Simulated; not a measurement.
# Molecular dynamics of W₈AuC₈

Input:

```yaml
accuracy: low
crystal:
  lattice:
    - [5.79968, 0.0, 0.0]
    - [-2.89984, 5.02267, 0.0]
    - [0.0, 0.0, 16.256295]
  atoms:
    - { symbol: W, position: [0.0, 0.0, 0.0615146] }
    - { symbol: C, position: [0.33412094, 0.16799549, 0.1435941] }
    - { symbol: W, position: [-0.00111166, -0.00129135, 0.23746467] }
    - { symbol: C, position: [0.32815032, 0.15666703, 0.31238464] }
    - { symbol: W, position: [0.0, 0.5, 0.0615146] }
    - { symbol: C, position: [0.33412068, 0.66611377, 0.14359476] }
    - { symbol: W, position: [-0.0011087, 0.50014658, 0.23746512] }
    - { symbol: C, position: [0.32815471, 0.67143563, 0.31238727] }
    - { symbol: W, position: [0.5, 0.0, 0.0615146] }
    - { symbol: C, position: [0.83497998, 0.1674876, 0.14117852] }
    - { symbol: W, position: [0.50109547, 0.00053122, 0.23404963] }
    - { symbol: C, position: [0.82715751, 0.16356122, 0.30417274] }
    - { symbol: W, position: [0.5, 0.5, 0.0615146] }
    - { symbol: C, position: [0.83216337, 0.66608038, 0.14326683] }
    - { symbol: W, position: [0.49912636, 0.49954556, 0.2409076] }
    - { symbol: C, position: [0.83299674, 0.66648014, 0.30823796] }
    - { symbol: Au, position: [0.30648878, 0.90321923, 0.40851676] }
basis:
  ecutwfc: 420.0
kpoints:
  mp_grid: { grid: [3, 3, 1] }
hamiltonian:
  xc: pbe
  pseudopotentials: { kind: paw, paw: { folder: soft_1 } }
scf:
  occupations: { method: fermi_dirac, width: 0.05 }
  lower_state_search: "off"
md:
  timestep: 1
  n_steps: 140
  ensemble: nvt_langevin
  temperature: 900.0
  initial_velocities: maxwell_boltzmann
  seed: 647008
  friction: 0.005
  constraints: [{ sites: [0, 4, 8, 12] }]
```

Launched with:

```bash
$ dft run input.yaml --threads 2 --pin off --max-ram 5120MiB --backend cpu --events-out ev --progress --plain --runs-dir out
```

It starts from a relaxed structure.

Output, in part (step lines):

```
md step     0: t =     0.00 fs  T =   900.0 K  F+E_penalty+E_count = -98230.73522853 eV  E_kin = 1.512342 eV  (15 SCF iters)
md step     1: t =     1.00 fs  T =   867.5 K  F+E_penalty+E_count = -98230.72177689 eV  E_kin = 1.457652 eV  (9 SCF iters)
md step     2: t =     2.00 fs  T =   919.2 K  F+E_penalty+E_count = -98230.67992070 eV  E_kin = 1.544678 eV  (9 SCF iters)
md step     3: t =     3.00 fs  T =   886.2 K  F+E_penalty+E_count = -98230.60957893 eV  E_kin = 1.489156 eV  (9 SCF iters)
md step     4: t =     4.00 fs  T =   863.0 K  F+E_penalty+E_count = -98230.51264791 eV  E_kin = 1.450088 eV  (9 SCF iters)
md step     5: t =     5.00 fs  T =   805.5 K  F+E_penalty+E_count = -98230.39298693 eV  E_kin = 1.353564 eV  (6 SCF iters)
md step     6: t =     6.00 fs  T =   693.9 K  F+E_penalty+E_count = -98230.26135726 eV  E_kin = 1.165989 eV  (6 SCF iters)
md step     7: t =     7.00 fs  T =   619.4 K  F+E_penalty+E_count = -98230.12546026 eV  E_kin = 1.040910 eV  (5 SCF iters)
[... lines left out ...]
md step   139: t =   139.00 fs  T =   536.5 K  F+E_penalty+E_count = -98229.88100058 eV  E_kin = 0.901502 eV  (5 SCF iters)
md step   140: t =   140.00 fs  T =   529.3 K  F+E_penalty+E_count = -98229.85868624 eV  E_kin = 0.889408 eV  (9 SCF iters)
```

The steps, from the saved trajectory:

```csv
time (fs),T (K),potential energy less start (eV)
0,900,0.000
4,863,0.223
8,555,0.745
12,314,1.144
16,263,1.123
20,539,0.784
24,672,0.564
28,549,0.653
32,410,0.828
36,411,0.883
40,398,0.835
44,421,0.746
48,432,0.734
52,373,0.784
56,437,0.791
60,486,0.728
64,585,0.641
68,603,0.658
72,479,0.770
76,437,0.835
80,439,0.812
84,498,0.718
88,581,0.599
92,524,0.565
96,505,0.657
100,412,0.792
104,415,0.888
108,405,0.909
112,441,0.854
116,446,0.853
120,363,0.944
124,295,1.024
128,305,1.024
132,379,0.944
136,494,0.855
140,529,0.877
```

All steps were run. The mean temperature of the second half is 51 % below the set value. A run of 0.14 ps of so small a system gives no equilibrium averages. Limits of this set-up: coarse k mesh, thin slab, slab without dipole correction, odd electron count without spin, low accuracy level.

Mean squared displacements from the first frame to the last: W 0.01 Å², C 0.01 Å², Au 0.03 Å².

Last frame:

```xyz
17
Lattice="5.7997 0.0000 0.0000 -2.8998 5.0227 0.0000 0.0000 0.0000 16.2563" Properties=species:S:1:pos:R:3
W 0.000 0.000 1.000
C 1.378 0.681 2.349
W -0.071 -0.149 3.866
C 1.425 0.824 5.060
W -1.450 2.511 1.000
C 0.063 3.338 2.240
W -1.400 2.475 3.912
C 0.009 3.327 5.072
W 2.900 0.000 1.000
C 4.348 0.741 2.316
W 2.822 -0.049 3.817
C 4.280 0.831 4.923
W 1.450 2.511 1.000
C 2.853 3.325 2.374
W 1.467 2.526 3.883
C 2.894 3.303 5.033
Au -0.943 4.414 6.685
```

Run time: 23 min on 2 threads of Arm Neoverse V1, with other jobs on the host, peak memory 0.99 GiB.
